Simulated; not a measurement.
# CH₇AsSi: a spread of methods and bases, part 2 of 2

Gaussian basis; the settings change from run to run. Earlier steps stand in the parts before.

### 6 rPW86-PBE/cc-pVTZ

This run has charge +1, multiplicity 2, coordinates scaled by 0.96, density fitting with def2-universal-jkfit.

in.yaml reads:

```yaml
crystal:
  periodic: [false, false, false]
  atoms:
    - {symbol: Si, position_ang: [-0.960912, 0.519775, -0.449161]}
    - {symbol: C, position_ang: [0.112267, -0.886807, -0.160605]}
    - {symbol: As, position_ang: [1.660979, -0.490516, 0.868686]}
    - {symbol: H, position_ang: [-2.107730, 0.159979, -1.226196]}
    - {symbol: H, position_ang: [-0.243513, 1.537047, -1.148085]}
    - {symbol: H, position_ang: [-1.409286, 1.047418, 0.799249]}
    - {symbol: H, position_ang: [-0.397949, -1.651423, 0.345623]}
    - {symbol: H, position_ang: [0.449347, -1.294518, -1.066902]}
    - {symbol: H, position_ang: [0.961453, 0.280010, 1.899147]}
    - {symbol: H, position_ang: [2.015119, 0.730175, 0.141027]}
basis:
  gaussian: {orbitals: cc-pVTZ, fitting: {mean_field: def2-universal-jkfit}}
total_charge: 1
magnetization: {spin_polarized: true, initial_magnetization: 1}
hamiltonian: {xc: {name: rPW86-PBE}}
output: {forces: true}
```

Started as:

```sh
$ dft run in.yaml --threads 2 --pin off --events-out ev --progress --plain --max-ram 4352MiB
```

What it wrote, cut to the lines that bear on the results:

```text
Functional definition: rPW86-PBE
  name "rPW86-PBE"
  cite "Murray, Lee & Langreth, J. Chem. Theory Comput. 5, 2754 (2009) doi:10.1021/ct900365q"
  cite "Perdew, Burke & Ernzerhof, Phys. Rev. Lett. 77, 3865 (1996) doi:10.1103/PhysRevLett.77.3865"
  parent pbe
[...]
595 factors; integrals over basis functions are off by at most 1.0e0 eV
[...]
mean field -69895.44201134 eV, -2568.6101170846 hartree, gradient 4.8e-5 eV, S^2 0.752084; 2 other end points of the search recorded, 0 dependent functions left out
[...]
reference -69895.44212461 eV, -2568.6101212473 hartree; 30, 29 occupied and 175, 176 virtual orbitals, 595 factors
Total energy: -69895.44212461 eV, -2568.6101212473 hartree
Atom 0 at    -0.960912     0.519775    -0.449161 Å, force    -0.608473     2.321983     0.218689 eV/Å
Atom 1 at     0.112267    -0.886807    -0.160605 Å, force     1.191193    -2.144230     0.171013 eV/Å
Atom 2 at     1.660979    -0.490516     0.868686 Å, force    -0.304355     0.277560    -0.111496 eV/Å
Atom 3 at    -2.107730     0.159979    -1.226196 Å, force    -0.985329    -0.847185    -0.802226 eV/Å
Atom 4 at    -0.243513     1.537047    -1.148085 Å, force     0.681709     0.805805    -0.620166 eV/Å
Atom 5 at    -1.409286     1.047418     0.799249 Å, force    -0.355685     0.370413     1.111980 eV/Å
Atom 6 at    -0.397949    -1.651423     0.345623 Å, force    -0.999492    -1.256892     0.720879 eV/Å
Atom 7 at     0.449347    -1.294518    -1.066902 Å, force     0.378978    -0.674420    -1.581732 eV/Å
Atom 8 at     0.961453     0.280010     1.899147 Å, force    -0.193798     0.277226     1.604931 eV/Å
Atom 9 at     2.015119     0.730175     0.141027 Å, force     1.195252     0.869740    -0.711872 eV/Å
Dipole moment:     0.004679    -0.168663    -0.039500 e Å
```

It took 17 s on 2 threads of Arm Neoverse V1, shared host; peak memory 0.43 GiB.

Largest force 2.459 eV/Å, ⟨S²⟩ 0.752.

### 7 PBEsol/cc-pVTZ-DK

Options: coordinates scaled by 1.25, D3(BJ) with three-body dispersion.

in.yaml reads:

```yaml
crystal:
  periodic: [false, false, false]
  atoms:
    - {symbol: Si, position_ang: [-1.251188, 0.676790, -0.584845]}
    - {symbol: C, position_ang: [0.146181, -1.154697, -0.209121]}
    - {symbol: As, position_ang: [2.162734, -0.638693, 1.131101]}
    - {symbol: H, position_ang: [-2.744440, 0.208306, -1.596609]}
    - {symbol: H, position_ang: [-0.317074, 2.001363, -1.494903]}
    - {symbol: H, position_ang: [-1.835008, 1.363825, 1.040688]}
    - {symbol: H, position_ang: [-0.518163, -2.150291, 0.450030]}
    - {symbol: H, position_ang: [0.585087, -1.685571, -1.389195]}
    - {symbol: H, position_ang: [1.251892, 0.364596, 2.472848]}
    - {symbol: H, position_ang: [2.623853, 0.950748, 0.183628]}
basis:
  gaussian: {orbitals: cc-pVTZ-DK}
hamiltonian: {xc: {name: PBEsol}, dispersion: d3bjatm}
output: {forces: true}
```

Same command.

What it wrote, cut to the lines that bear on the results:

```text
Functional definition: PBEsol
  name "PBEsol"
  cite "Perdew et al., Phys. Rev. Lett. 100, 136406 (2008) doi:10.1103/PhysRevLett.100.136406"
  cite "Perdew, Burke & Ernzerhof, Phys. Rev. Lett. 77, 3865 (1996) doi:10.1103/PhysRevLett.77.3865"
  parent pbesol
[...]
1228 factors; their error is unknown
[...]
mean field -70479.75372071 eV, -2590.0831763433 hartree, gradient 1.8e-5 eV, S^2 0.000000; 0 other end points of the search recorded, 0 dependent functions left out
[...]
reference -70479.75376889 eV, -2590.0831781138 hartree; 30, 30 occupied and 175, 175 virtual orbitals, 1228 factors
Total energy: -70479.86520415 eV, -2590.0872732842 hartree
Relativity: scalar
Atom 0 at    -1.251188     0.676790    -0.584845 Å, force     0.214345    -0.070651     0.110174 eV/Å
Atom 1 at     0.146181    -1.154697    -0.209121 Å, force    -0.489141    -1.569664    -0.689558 eV/Å
Atom 2 at     2.162734    -0.638693     1.131101 Å, force    -2.643648     2.962711    -0.825363 eV/Å
Atom 3 at    -2.744440     0.208306    -1.596609 Å, force     2.237490     0.663410     1.506336 eV/Å
Atom 4 at    -0.317074     2.001363    -1.494903 Å, force    -1.387256    -2.033228     1.389120 eV/Å
Atom 5 at    -1.835008     1.363825     1.040688 Å, force     0.912666    -1.067401    -2.452812 eV/Å
Atom 6 at    -0.518163    -2.150291     0.450030 Å, force     1.991338     3.043177    -1.907345 eV/Å
Atom 7 at     0.585087    -1.685571    -1.389195 Å, force    -1.270173     1.669180     3.530469 eV/Å
Atom 8 at     1.251892     0.364596     2.472848 Å, force     1.218496    -1.371022    -2.001154 eV/Å
Atom 9 at     2.623853     0.950748     0.183628 Å, force    -0.784116    -2.226512     1.340132 eV/Å
Dipole moment:     0.085680    -0.178154     0.006188 e Å
```

Run time: 4 s. Hardware: 2 threads of Arm Neoverse V1, shared host.

Largest force 4.107 eV/Å, dipole 0.95 D.

### 8 RPBE/STO-3G

Options: charge -1, multiplicity 2, atoms shaken by 0.15 Å, density fitting with def2-universal-jkfit, D3(BJ) with three-body dispersion.

in.yaml reads:

```yaml
crystal:
  periodic: [false, false, false]
  atoms:
    - {symbol: Si, position_ang: [-0.818578, 0.491552, -0.434407]}
    - {symbol: C, position_ang: [-0.014254, -0.847860, 0.045825]}
    - {symbol: As, position_ang: [1.626618, -0.445850, 0.815529]}
    - {symbol: H, position_ang: [-2.185280, 0.141596, -1.362898]}
    - {symbol: H, position_ang: [-0.266575, 1.558641, -1.232660]}
    - {symbol: H, position_ang: [-1.338503, 1.198382, 0.730775]}
    - {symbol: H, position_ang: [-0.464128, -1.633995, 0.260959]}
    - {symbol: H, position_ang: [0.443410, -1.191887, -1.148222]}
    - {symbol: H, position_ang: [1.045721, 0.406596, 1.904057]}
    - {symbol: H, position_ang: [2.140580, 0.594803, 0.041798]}
basis:
  gaussian: {orbitals: STO-3G, fitting: {mean_field: def2-universal-jkfit}}
total_charge: -1
magnetization: {spin_polarized: true, initial_magnetization: 1}
hamiltonian: {xc: {name: RPBE}, dispersion: d3bjatm}
```

Same command.

What it wrote:

```text
Functional definition: RPBE
  name "RPBE"
  cite "Hammer, Hansen & Nørskov, Phys. Rev. B 59, 7413 (1999) doi:10.1103/PhysRevB.59.7413"
  cite "Perdew, Burke & Ernzerhof, Phys. Rev. Lett. 77, 3865 (1996) doi:10.1103/PhysRevLett.77.3865"
  parameter kappa = 0.804
  parameter beta = 0.06672455060314922
  exchange = rpbe_x(kappa = kappa, mu = beta*pi^2/3)
  correlation = pbe_c(beta = beta)
595 factors; integrals over basis functions are off by at most 1.7e-2 eV
mean field evaluation 1: about -69059.7582 eV, gradient 1.8e1 eV
mean field evaluation 2: about -69057.3934 eV, gradient 2.4e1 eV
mean field evaluation 4: about -69062.1934 eV, gradient 3.3e0 eV
mean field evaluation 8: about -69062.4061 eV, gradient 5.8e-2 eV
mean field evaluation 16: about -69062.4061 eV, gradient 3.1e-5 eV
mean field -69062.40605817 eV, -2537.9966104577 hartree, gradient 3.1e-5 eV, S^2 0.752489; 1 other end points of the search recorded, 0 dependent functions left out
reference -69062.40607762 eV, -2537.9966111723 hartree; 31, 30 occupied and 8, 9 virtual orbitals, 595 factors
Total energy: -69063.90085514 eV, -2538.0515432332 hartree
```

Wall time 1.4 s (2 threads of Arm Neoverse V1, shared host).

⟨S²⟩ 0.752.

### 9 SPW92/def2-TZVP

This run has multiplicity 3, restricted open-shell orbitals, high accuracy, the search for lower states set to light.

in.yaml reads:

```yaml
crystal:
  periodic: [false, false, false]
  atoms:
    - {symbol: Si, position_ang: [-1.000950, 0.541432, -0.467876]}
    - {symbol: C, position_ang: [0.116945, -0.923758, -0.167297]}
    - {symbol: As, position_ang: [1.730187, -0.510955, 0.904881]}
    - {symbol: H, position_ang: [-2.195552, 0.166645, -1.277287]}
    - {symbol: H, position_ang: [-0.253659, 1.601090, -1.195922]}
    - {symbol: H, position_ang: [-1.468006, 1.091060, 0.832551]}
    - {symbol: H, position_ang: [-0.414531, -1.720233, 0.360024]}
    - {symbol: H, position_ang: [0.468070, -1.348456, -1.111356]}
    - {symbol: H, position_ang: [1.001514, 0.291677, 1.978278]}
    - {symbol: H, position_ang: [2.099083, 0.760599, 0.146903]}
basis:
  gaussian: {orbitals: def2-TZVP}
magnetization: {spin_polarized: false, initial_magnetization: 2}
hamiltonian: {xc: {name: SPW92}}
accuracy: high
scf: {lower_state_search: light}
```

The command is unchanged.

What it wrote, cut to the lines that bear on the results:

```text
Functional definition: SPW92
  name "SPW92"
  cite "Dirac, Proc. Camb. Phil. Soc. 26, 376 (1930) doi:10.1017/S0305004100016108"
  cite "Slater, Phys. Rev. 81, 385 (1951) doi:10.1103/PhysRev.81.385"
  cite "Perdew & Wang, Phys. Rev. B 45, 13244 (1992) doi:10.1103/PhysRevB.45.13244"
[...]
2912 factors; integrals over basis functions are off by at most 4.7e-9 eV
[...]
mean field -69732.65872329 eV, -2562.6279415870 hartree, gradient 4.3e-8 eV, S^2 2.000000; 8 other end points of the search recorded, 0 dependent functions left out
reference -69732.65872699 eV, -2562.6279417231 hartree; 31, 29 occupied and 127, 129 virtual orbitals, 2912 factors
Total energy: -69732.65872699 eV, -2562.6279417231 hartree
```

Wall time 18 s (2 threads of Arm Neoverse V1, shared host); peak memory 0.69 GiB.

### 10 SPW92/def2-TZVPP

This run has a point charge of -1.00 e beside it.

Edit in.yaml of step 9 so:

```diff
@@ -14,6 +14,4 @@
 basis:
-  gaussian: {orbitals: def2-TZVP}
-magnetization: {spin_polarized: false, initial_magnetization: 2}
+  gaussian: {orbitals: def2-TZVPP, point_charges: [{charge: -1.00, position_ang: [5.111, -0.322, 0.334]}]}
 hamiltonian: {xc: {name: SPW92}}
-accuracy: high
-scf: {lower_state_search: light}
+output: {forces: true}
```

Same command.

What it wrote, cut to the lines that bear on the results:

```text
Functional definition: SPW92
  name "SPW92"
  cite "Dirac, Proc. Camb. Phil. Soc. 26, 376 (1930) doi:10.1017/S0305004100016108"
  cite "Slater, Phys. Rev. 81, 385 (1951) doi:10.1103/PhysRev.81.385"
  cite "Perdew & Wang, Phys. Rev. B 45, 13244 (1992) doi:10.1103/PhysRevB.45.13244"
[...]
1254 factors; their error is unknown
[...]
mean field -69738.06459199 eV, -2562.8266035975 hartree, gradient 4.3e-5 eV, S^2 0.000000; 0 other end points of the search recorded, 0 dependent functions left out
[...]
reference -69738.06463169 eV, -2562.8266050566 hartree; 30, 30 occupied and 189, 189 virtual orbitals, 1254 factors
Total energy: -69738.06463169 eV, -2562.8266050566 hartree
Atom 0 at    -1.000950     0.541432    -0.467876 Å, force     0.605037    -0.607456     0.152265 eV/Å
Atom 1 at     0.116945    -0.923758    -0.167297 Å, force    -0.377627     0.653211     0.078355 eV/Å
Atom 2 at     1.730187    -0.510955     0.904881 Å, force     0.743204    -0.299073    -0.156574 eV/Å
Atom 3 at    -2.195552     0.166645    -1.277287 Å, force    -0.292112     0.048536    -0.154239 eV/Å
Atom 4 at    -0.253659     1.601090    -1.195922 Å, force     0.030185     0.151003    -0.089552 eV/Å
Atom 5 at    -1.468006     1.091060     0.832551 Å, force    -0.111690     0.093797     0.142587 eV/Å
Atom 6 at    -0.414531    -1.720233     0.360024 Å, force    -0.164893    -0.195564     0.124641 eV/Å
Atom 7 at     0.468070    -1.348456    -1.111356 Å, force     0.130167    -0.073716    -0.227223 eV/Å
Atom 8 at     1.001514     0.291677     1.978278 Å, force    -0.325286     0.220484     0.118317 eV/Å
Atom 9 at     2.099083     0.760599     0.146903 Å, force     0.030971    -0.033499    -0.002455 eV/Å
Dipole moment:     0.555011    -0.146641    -0.001369 e Å
```

Run time: 3.2 s. Hardware: 2 threads of Arm Neoverse V1, shared host; peak memory 0.26 GiB.

Largest force 0.871 eV/Å, dipole 2.76 D.

### 11 All runs side by side

```tsv
level	charge	multiplicity	geometry	functions	energy (eV)	time
HSE06/aug-cc-pVTZ	0	1	relaxed	316	-69859.429	26 s
HSE06/pcseg-2	0	1	scaled	205	-69851.745	7.5 s
PBEsol/cc-pVTZ-DK	0	1	shaken	205	-70477.030	3.6 s
HSE06/STO-3G	1	2	relaxed	39	-69060.340	3.8 s
rPW86-PBE/cc-pVTZ	1	2	scaled	205	-69895.442	17 s
PBEsol/cc-pVTZ-DK	0	1	scaled	205	-70479.865	4 s
RPBE/STO-3G	-1	2	shaken	39	-69063.901	1.4 s
SPW92/def2-TZVP	0	3	relaxed	158	-69732.659	18 s
SPW92/def2-TZVPP	0	1	relaxed, point charge	219	-69738.065	3.2 s
```

### 12 Summary of results

The summary covers parts 1 to 2.

| quantity | value |
| --- | --- |
| runs | 9 |
| quickest | RPBE/STO-3G, 1.4 s |
| slowest | HSE06/aug-cc-pVTZ, 26 s |

**Reading.** The runs differ in state or geometry as well as level, so their energies can't be set against each other. Run time spans a factor of 19, from RPBE/STO-3G to HSE06/aug-cc-pVTZ. The jobs differ in tasks and options as well as level. At the PBE0-D4/def2-TZVP geometry and in the same state, runs without warnings or point charges leave forces up to 0.13 eV/Å (HSE06/aug-cc-pVTZ), against 4.5 eV/Å where the atoms were moved.
